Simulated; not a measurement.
**AlV3 (Fm-3m): from the first guess to the electronic structure**

Task: find the zero-pressure cell of AlV3 (Fm-3m) and describe its electrons.

Computed with an electronic-structure code (DFT PBE, scalar-relativistic, plane waves, PAW, unless a step's input says otherwise).

**The experiment to reproduce.**

“Antiferromagnetic phase of the gapless semiconductor V3Al”, 2015, arxiv:1502.07318 reports, for a bulk crystal of AlV3: lattice constant a 6.144 ± 0.012 Å.

How close the calculation comes is told below.

## Step 1: The system as given

Symmetry: Fm-3m, No. 225, cubic system. The conventional cell has a = 6.144 Å, b = 6.144 Å, c = 6.144 Å, α = 90.00°, β = 90.00°, γ = 90.00°. Around V (site symmetry -43m) lie 4 V at 2.66 Å and 4 Al at 2.66 Å. Around V (site symmetry m-3m) lie 8 V at 2.66 Å. Al (site symmetry m-3m) has 8 V at 2.66 Å as nearest neighbours.

Coordinates:

```
CELL_PARAMETERS angstrom
0.00000 3.07200 3.07200
3.07200 0.00000 3.07200
3.07200 3.07200 0.00000
ATOMIC_POSITIONS crystal
V 0.75000 0.75000 0.75000
V 0.25000 0.25000 0.25000
V 0.00000 0.00000 0.00000
Al 0.50000 0.50000 0.50000
```

The moments start at V 1.00 μB.

## Step 2: The first run

input.yaml

```yaml
crystal:
  lattice:
    - [0.0, 3.072, 3.072]
    - [3.072, 0.0, 3.072]
    - [3.072, 3.072, 0.0]
  atoms:
    - { symbol: V, position: [0.75, 0.75, 0.75], spin: 1.0 }
    - { symbol: V, position: [0.25, 0.25, 0.25], spin: 1.0 }
    - { symbol: V, position: [0.0, 0.0, 0.0], spin: 1.0 }
    - { symbol: Al, position: [0.5, 0.5, 0.5] }
basis:
  ecutwfc: 420
  ecutrho_ratio: 4
kpoints:
  mp_grid: { grid: [12, 12, 12] }
hamiltonian:
  xc: pbe
scf:
  occupations: { method: gaussian, width: 0.05 }
output:
  forces: true
  stress: true
  eigenvalues: true
  populations: true
magnetization:
  spin_polarized: true
```

Started as:

```bash
$ dft run input.yaml --threads 4 --pin off --max-ram 10240MiB --backend cpu --events-out ev --progress --plain --runs-dir out
```

Log:

```text
Warning: RAYON_NUM_THREADS=4 ignored (pool sized by the plan → 4); use --threads N
Engine: dft, aarch64-unknown-linux-gnu
Pseudopotentials: kind: paw
Pseudopotential: V, paw, valence charge 13, recommended cutoff 420 eV (normal), V.paw
Pseudopotential: Al, paw, valence charge 3, recommended cutoff 420 eV (normal), Al.paw
Functional definition: PBE
  parameter kappa = 0.804
  parameter beta = 0.06672455060314922
  exchange = pbe_x(kappa = kappa, mu = beta*pi^2/3)
  correlation = pbe_c(beta = beta)
Crystal: 4 atoms, lattice volume = 57.982 Å³
Basis set: ecut = 420 eV, 1139 PW (Γ), exchange–correlation on 60×60×60 points (8 copies of the dense FFT grid, shifted against one another)
Bands: 27, of which v1, the nominal top of the filled ones, is band 21 counted from 1 (20 counted from 0)
Symmetry: 48 space group operations
Space group: Fm-3m (ITA 225), of the structure as read, at distance tolerance 3.9e-5 Å
Magnetic group: BNS 225.116 (UNI 1618), of the structure as read, at distance tolerance 3.9e-5 Å
k-points: 72 of 1728
Non-local potential: V, projectors of the file, l = 0: 3, l = 1: 2, l = 2: 3, l = 3: 1
Non-local potential: Al, projectors of the file, l = 0: 2, l = 1: 2, l = 2: 1
PAW form: soft (Blöchl's): semilocal exchange-correlation on the pseudo side does not see the compensation charge
PAW one-centre angular grid: V, 590 points (default); XC on 64 Gauss nodes
PAW one-centre angular grid: Al, 110 points (default); XC on 64 Gauss nodes
Initial density: superposition of atomic densities (chi_scale 0.1, normalization cell)
Starting moments: Σ|m| = 3 μB on 3 of 4 sites
Initial wavefunctions: pseudopotential atomic-orbital guess
Functional: x = pbe(κ = 0.804, μ = 0.2195149727645171), c = pbe(β = 0.06672455060314922)
SCF iter   1: F=—  HF=-9276.471132 eV  |F-HF|=—  |Δ(HF+E_count)|=         —  Δρ=8.76e-2 (↑8.76e-2 ↓3.52e-2)  dr2=3.11e0  dr2_m=1.58e0  M=0.201 μB ∫|m|=0.430 μB  β_m=0.30  ethr=3.10e-3  ⟨swp⟩=4.9  Hψ=13691  notcnv=0
Mixer restart at iter 1: flushing history
preconditioner: auto → Kerker (q_TF=auto, 2.586 Å⁻¹)  [metal: Δε(μ)=0.009 eV  Ē_g=4.156 eV  σ=0.050 eV  W_gap=0.10  n_scr=14 (ndim 8)  ℏωp=20.7 eV  f_vac=0.000  D(μ)=2.44/eV (n_scr^D=14)]
spin=Collinear: Kerker preconditioning applied to the charge; magnetization (m = ρ↑ − ρ↓) channel mixes plain (no charge-response kernel on spin).
SCF iter   2: F=—  HF=-9274.908723 eV  |F-HF|=—  |Δ(HF+E_count)|=    1.56e0  Δρ=5.39e-2 (↑5.39e-2 ↓3.19e-2)  dr2=8.28e-1  dr2_m=8.31e-1  M=0.156 μB ∫|m|=0.351 μB  β_m=0.53  ethr=3.10e-3  ⟨swp⟩=2.3  Hψ=6951  notcnv=0  defer=202
SCF iter   3: F=—  HF=-9274.988397 eV  |F-HF|=—  |Δ(HF+E_count)|=   7.97e-2  Δρ=1.39e-2 (↑1.18e-2 ↓1.39e-2)  dr2=1.03e-1  dr2_m=7.00e-2  M=0.079 μB ∫|m|=0.167 μB  β_m=0.69  ethr=1.97e-3  ⟨swp⟩=2.1  Hψ=5595  notcnv=0  defer=202
SCF iter   4: F=—  HF=-9275.069685 eV  |F-HF|=—  |Δ(HF+E_count)|=   8.13e-2  Δρ=3.31e-3 (↑2.31e-3 ↓3.31e-3)  dr2=2.29e-2  dr2_m=4.29e-4  M=0.018 μB ∫|m|=0.069 μB  β_m=0.73  ethr=2.44e-4  ⟨swp⟩=2.4  Hψ=6476  notcnv=0  defer=190
SCF iter   5: F=—  HF=-9275.074792 eV  |F-HF|=—  |Δ(HF+E_count)|=   5.11e-3  Δρ=1.56e-3 (↑1.56e-3 ↓1.20e-3)  dr2=4.84e-3  dr2_m=1.17e-4  M=0.013 μB ∫|m|=0.049 μB  β_m=0.72  ethr=5.46e-5  ⟨swp⟩=2.4  Hψ=6789  notcnv=0  defer=197
SCF iter   6: F=—  HF=-9275.073998 eV  |F-HF|=—  |Δ(HF+E_count)|=   7.94e-4  Δρ=5.98e-4 (↑5.98e-4 ↓5.35e-4)  dr2=4.21e-4  dr2_m=4.41e-5  M=0.008 μB ∫|m|=0.033 μB  β_m=0.86  ethr=1.15e-5  ⟨swp⟩=2.0  Hψ=5863  notcnv=0  defer=195
SCF iter   7: F=—  HF=-9275.074390 eV  |F-HF|=—  |Δ(HF+E_count)|=   3.93e-4  Δρ=3.12e-4 (↑3.12e-4 ↓1.28e-4)  dr2=7.49e-5  dr2_m=1.64e-5  M=0.006 μB ∫|m|=0.022 μB  β_m=0.93  ethr=1.00e-6  ⟨swp⟩=2.1  Hψ=5229  notcnv=0  defer=196
SCF iter   8: F=—  HF=-9275.074412 eV  |F-HF|=—  |Δ(HF+E_count)|=   2.14e-5  Δρ=1.47e-4 (↑7.43e-5 ↓1.47e-4)  dr2=4.39e-6  dr2_m=6.18e-6  M=0.004 μB ∫|m|=0.014 μB  β_m=0.97  ethr=1.78e-7  ⟨swp⟩=2.0  Hψ=5196  notcnv=0  defer=195
SCF iter   9: F=—  HF=-9275.074416 eV  |F-HF|=—  |Δ(HF+E_count)|=   4.11e-6  Δρ=5.78e-5 (↑5.78e-5 ↓5.56e-5)  dr2=1.17e-6  dr2_m=1.44e-6  M=0.002 μB ∫|m|=0.006 μB  β_m=0.98  ethr=1.04e-8  ⟨swp⟩=2.8  Hψ=6687  notcnv=0  defer=195
[... 5 lines left out ...]
SCF 1 converged in 14 iterations: F = -9275.074416 eV  dr2 = 8.17e-11
Symmetry: 24 space group operations
k-points: 72 of 1728 (time reversal used)
Initial density: read from a saved state, or passed on in memory by an earlier SCF of this step, an earlier step, the calling program or the single point that the run made first
Starting moments: Σ|m| = 3 μB on 3 of 4 sites; this step starts from the density that it was given
Initial wavefunctions: those read from a saved state, or passed on in memory by an earlier step or the calling program
[... 2 lines left out ...]
preconditioner: auto → Kerker (q_TF=auto, 2.586 Å⁻¹)  [metal: Δε(μ)=0.004 eV  Ē_g=3.397 eV  σ=0.050 eV  W_gap=0.04  n_scr=14 (ndim 8)  ℏωp=20.7 eV  f_vac=0.000  D(μ)=3.04/eV (n_scr^D=26)]
spin=Collinear: Kerker preconditioning applied to the charge; magnetization (m = ρ↑ − ρ↓) channel mixes plain (no charge-response kernel on spin).
[... 1 line left out ...]
preconditioner: auto → none  [insulator: Δε(μ)=0.113 eV  Ē_g=3.441 eV  σ=0.050 eV  W_gap=0.89  n_scr=14 (ndim 8)  ℏωp=20.7 eV  f_vac=0.000  D(μ)=0.21/eV (n_scr^D=0)  ε∞_Penn≈37.2]
[... 5 lines left out ...]
SCF 2 converged in 7 iterations: F = -9275.230191 eV  dr2 = 2.80e-8
[... 2 lines left out ...]
preconditioner: auto → none  [insulator: Δε(μ)=0.149 eV  Ē_g=3.536 eV  σ=0.050 eV  W_gap=0.97  n_scr=14 (ndim 8)  ℏωp=20.7 eV  f_vac=0.000  D(μ)=0.08/eV (n_scr^D=0)  ε∞_Penn≈35.2]
[... 1 line left out ...]
SCF 3 converged in 2 iterations: F = -9275.230191 eV  dr2 = 1.03e-8
Starting moments: Σ|m| = 9 μB on 3 of 4 sites
[... 1 line left out ...]
preconditioner: auto → Kerker (q_TF=auto, 2.586 Å⁻¹)  [metal: Δε(μ)=0.004 eV  Ē_g=4.085 eV  σ=0.050 eV  W_gap=0.05  n_scr=14 (ndim 8)  ℏωp=20.7 eV  f_vac=0.000  D(μ)=6.70/eV (n_scr^D=88)]
spin=Collinear: Kerker preconditioning applied to the charge; magnetization (m = ρ↑ − ρ↓) channel mixes plain (no charge-response kernel on spin).
[... 11 lines left out ...]
spin-set hold released at iteration 11 (site moments contracting): the magnetisation degrees of freedom join the quasi-Newton model from the next iteration; the mixer history was flushed
[... 5 lines left out ...]
SCF iter  17: F=—  HF=-9275.072008 eV  |F-HF|=—  |Δ(HF+E_count)|=   2.56e-4  Δρ=4.02e-3 (↑4.02e-3 ↓3.16e-3)  dr2=1.24e-2  dr2_m=4.98e-3  M=0.135 μB ∫|m|=0.279 μB  β_m=0.83  ethr=1.56e-6  ⟨swp⟩=2.0  Hψ=5871  notcnv=0  defer=111  recentre
SCF iter  18: F=—  HF=-9275.073655 eV  |F-HF|=—  |Δ(HF+E_count)|=   1.65e-3  Δρ=1.02e-3 (↑1.02e-3 ↓1.02e-3)  dr2=4.83e-5  dr2_m=5.41e-4  M=0.047 μB ∫|m|=0.184 μB  β_m=0.89  ethr=1.56e-6  ⟨swp⟩=2.5  Hψ=6267  notcnv=0  defer=111
SCF iter  19: F=—  HF=-9275.074350 eV  |F-HF|=—  |Δ(HF+E_count)|=   6.95e-4  Δρ=5.30e-4 (↑4.99e-5 ↓5.30e-4)  dr2=2.17e-4  dr2_m=4.21e-5  M=0.019 μB ∫|m|=0.064 μB  β_m=0.94  ethr=1.15e-7  ⟨swp⟩=2.7  Hψ=7575  notcnv=0  defer=105
SCF iter  20: F=—  HF=-9275.074415 eV  |F-HF|=—  |Δ(HF+E_count)|=   6.54e-5  Δρ=7.63e-5 (↑7.63e-5 ↓6.43e-5)  dr2=7.86e-6  dr2_m=1.34e-6  M=-0.001 μB ∫|m|=0.002 μB  β_m=0.97  ethr=1.15e-7  ⟨swp⟩=2.5  Hψ=5814  notcnv=0  defer=104
SCF iter  21: F=—  HF=-9275.074416 eV  |F-HF|=—  |Δ(HF+E_count)|=   8.94e-7  Δρ=3.81e-5 (↑3.33e-5 ↓3.81e-5)  dr2=4.28e-6  dr2_m=1.65e-8  M=-0.000 μB ∫|m|=0.000 μB  β_m=0.99  ethr=1.87e-8  ⟨swp⟩=2.0  Hψ=4772  notcnv=0  defer=105
iter 22 did not close the SCF: its close was put off for a magnetic moment that had not settled (scf_convergence_deferred on its scf_iter line)
SCF iter  22: F=-9275.074416 eV  HF=-9275.074416 eV  |F-HF|=2.10e-9  |Δ(HF+E_count)|=   2.09e-7  Δρ=3.03e-6 (↑2.17e-6 ↓3.03e-6)  dr2=4.11e-9  dr2_m=2.89e-9  M=0.000 μB ∫|m|=0.000 μB  β_m=0.99  ethr=2.38e-10  ⟨swp⟩=1.5  Hψ=8919  notcnv=0
iter 23 did not close the SCF: its close was put off for a magnetic moment that had not settled (scf_convergence_deferred on its scf_iter line)
SCF iter  23: F=-9275.074416 eV  HF=-9275.074416 eV  |F-HF|=2.55e-11  |Δ(HF+E_count)|=   5.58e-9  Δρ=4.37e-7 (↑2.64e-7 ↓4.37e-7)  dr2=4.59e-11  dr2_m=5.65e-11  M=0.000 μB ∫|m|=0.000 μB  β_m=1.00  ethr=9.79e-12  ⟨swp⟩=1.0  Hψ=10929  notcnv=0
SCF iter  24: F=-9275.074416 eV  HF=-9275.074416 eV  |F-HF|=1.18e-10  |Δ(HF+E_count)|=  1.15e-10  Δρ=2.53e-7 (↑1.77e-7 ↓2.53e-7)  dr2=1.28e-10  dr2_m=2.56e-12  M=-0.000 μB ∫|m|=0.000 μB  ethr=1.00e-12  ⟨swp⟩=1.0  Hψ=9595  notcnv=0
SCF 4 converged in 24 iterations: F = -9275.074416 eV  dr2 = 1.28e-10
WARN: the starting moments were not kept: 1 of 3 ended reversed and 1 kept their direction, counting a site from 0.1 of the cell's largest site moment. The largest reversed, site 0 (counted from 0, in the order of the report's site_moments_mub), started with +1.0 μB and closes at -1.4e0 μB in its sphere. The net magnetisation is 2.3e-7 μB in size, at most 0.1 of the 3 μB that the starting moments add up to as vectors. The SCF closed on another magnetic arrangement than the starting moments describe; that does not show which of the two is lower. This SCF took its magnetisation from a saved state (the deck's checkpoint.read, a session's seed or a resume), or from the single point or search that the run made first, and not from the starting moments. Where the run's atoms have moved since that state, how it is taken is a key of its own (checkpoint.density_extrapolation: follow_atoms, where typed, takes the whole of its magnetisation to them with its atoms, but for some exceptions; the density_extrapolation keyword of a session's seed is the same key). To be rid of a resumed run's state, run its deck in a fresh run directory. To be rid of the state of a single point that the run made first, give starting moments in the input or, where a deck that gives them still makes one, type scf.lower_state_search: off. To try another start, run it without that state.
SCF converged after 2 iterations
Magnetization: 0.0000 μB (21.0000 up, 21.0000 down)
Absolute magnetization: 3.6362 μB (∫|ρ↑−ρ↓|, with the PAW one-centre terms)
Spin contamination: 1.2410 ħ² per cell (⟨S²⟩ above its minimum at these occupations)
Per-site moments (μB) at R_I (Å): [(-1.4014044699103358, 1.0974273916756405), (1.4014149089372068, 1.0974273916756407), (-6.919583929950484e-6, 1.0974273916756405), (-3.383403481108331e-7, 1.0974273916756407)]
Free energy (F): -9275.230191 eV
Harris-Foulkes:  -9275.230191 eV  (|F-HF|=7.52e-9)
Internal energy: -9275.230094 eV  (E = F + TS)
E sigma→0 (E₀):  -9275.230143 eV
Entropy (-TS):   -0.000097 eV (-0.024 meV/atom)
Fermi energy:    13.654052 eV
--- Per-component energies (eV) ---
  E_band       = -525.608828
  E_kinetic    = 1028.883580
  E_local      = -3405.817692  (includes V_loc(G=0)·N_el)
  E_nonlocal   = -125.079466
  E_hartree    = 1549.169124
  E_xc         = -430.402805
  E_vxc        = -524.038977  (∫ρ·V_xc dr)
  E_paw        = -3806.543070  (= ΣΔE_a)
  E_vpaw       = -597.896989  (= ΣTr[D̂ρ^β])
  E_aug_tail   = 0.000789  (compensation charges beyond the density's cutoff)
  E_ewald      = -4085.440553
  E_smearing   = -0.000097  (= −TS)
  E_closure    = -0.000000  (closes the sum)
  Σ components = -9275.230191   (vs F -9275.230191, Δ=0.00e0)
--- Forces (eV/Å), atoms counted from 1 ---
  atom   1  V     -0.00000000     0.00000000    -0.00000000
  atom   2  V      0.00000000    -0.00000000     0.00000000
  atom   3  V      0.00000000    -0.00000000    -0.00000000
  atom   4  Al    -0.00000000     0.00000000     0.00000000
  max |Σ_I F_I| component: 9.25e-18 eV/Å
--- Stress (GPa, compression-positive) ---
       -3.665683       0.000000      -0.000000
        0.000000      -3.665683      -0.000000
       -0.000000      -0.000000      -3.665683
  P = ⅓ Tr σ = -3.6657 GPa (-36.657 kbar)
--- Band table (eV; the first three rows and the last of 144) ---
  k-point 0 ↑: bands = ["-50.8297", "-50.1132", "-49.4470", "-24.6974", "-24.6974", "-24.6974", "-23.9714", "-23.9714", "-23.9714", "-23.2849", "-23.2849", "-23.2849", "5.5219", "11.4001", "11.4001", "11.4439", "11.4439", "11.4439", "13.1047", "13.1047", "13.1047", "15.3919", "15.3919", "15.3919", "15.6205", "15.6205", "16.3277"]
  k-point 1 ↑: bands = ["-50.8294", "-50.1132", "-49.4473", "-24.6981", "-24.6981", "-24.6977", "-23.9712", "-23.9712", "-23.9706", "-23.2860", "-23.2845", "-23.2845", "5.6112", "11.2759", "11.2759", "11.3663", "11.6375", "11.6375", "13.0573", "13.0880", "13.0880", "15.2524", "15.3063", "15.3063", "15.6227", "15.6227", "16.3276"]
  k-point 2 ↑: bands = ["-50.8286", "-50.1133", "-49.4481", "-24.7000", "-24.7000", "-24.6985", "-23.9707", "-23.9707", "-23.9690", "-23.2885", "-23.2832", "-23.2832", "5.8739", "11.1417", "11.2054", "11.2054", "11.9030", "11.9030", "12.8868", "13.0465", "13.0465", "14.9727", "15.0881", "15.0881", "15.6234", "15.6234", "16.3082"]
  k-point 71 ↓: bands = ["-50.8238", "-50.1136", "-49.4531", "-24.7291", "-24.7195", "-24.6807", "-24.0142", "-23.9611", "-23.9250", "-23.3095", "-23.2674", "-23.2663", "8.3180", "10.1675", "10.3236", "11.1230", "12.1566", "12.7267", "12.8515", "12.9404", "13.3022", "14.1541", "14.2382", "14.6398", "15.3314", "15.4574", "15.6250"]
--- Löwdin populations: 4 sites ---
  site symbol       q [e]    m [muB]
     0      V     12.5091    -1.6952
     1      V     12.5091     1.6952
     2      V     12.6977    -0.0000
     3     Al      3.8775    -0.0000
  spilling = 0.009681 (of n_electrons = 42.000000)
```

Run time: 40 s. Hardware: 4 threads of Arm Neoverse V1, shared host; peak memory 0.86 GiB.

In short: volume 14.496 Å³/atom, pressure -3.67 GPa, gap on the mesh 0.15 eV, moments in the atoms' spheres V -1.40, 1.40 μB.

(Continued in part 2 of 3.)
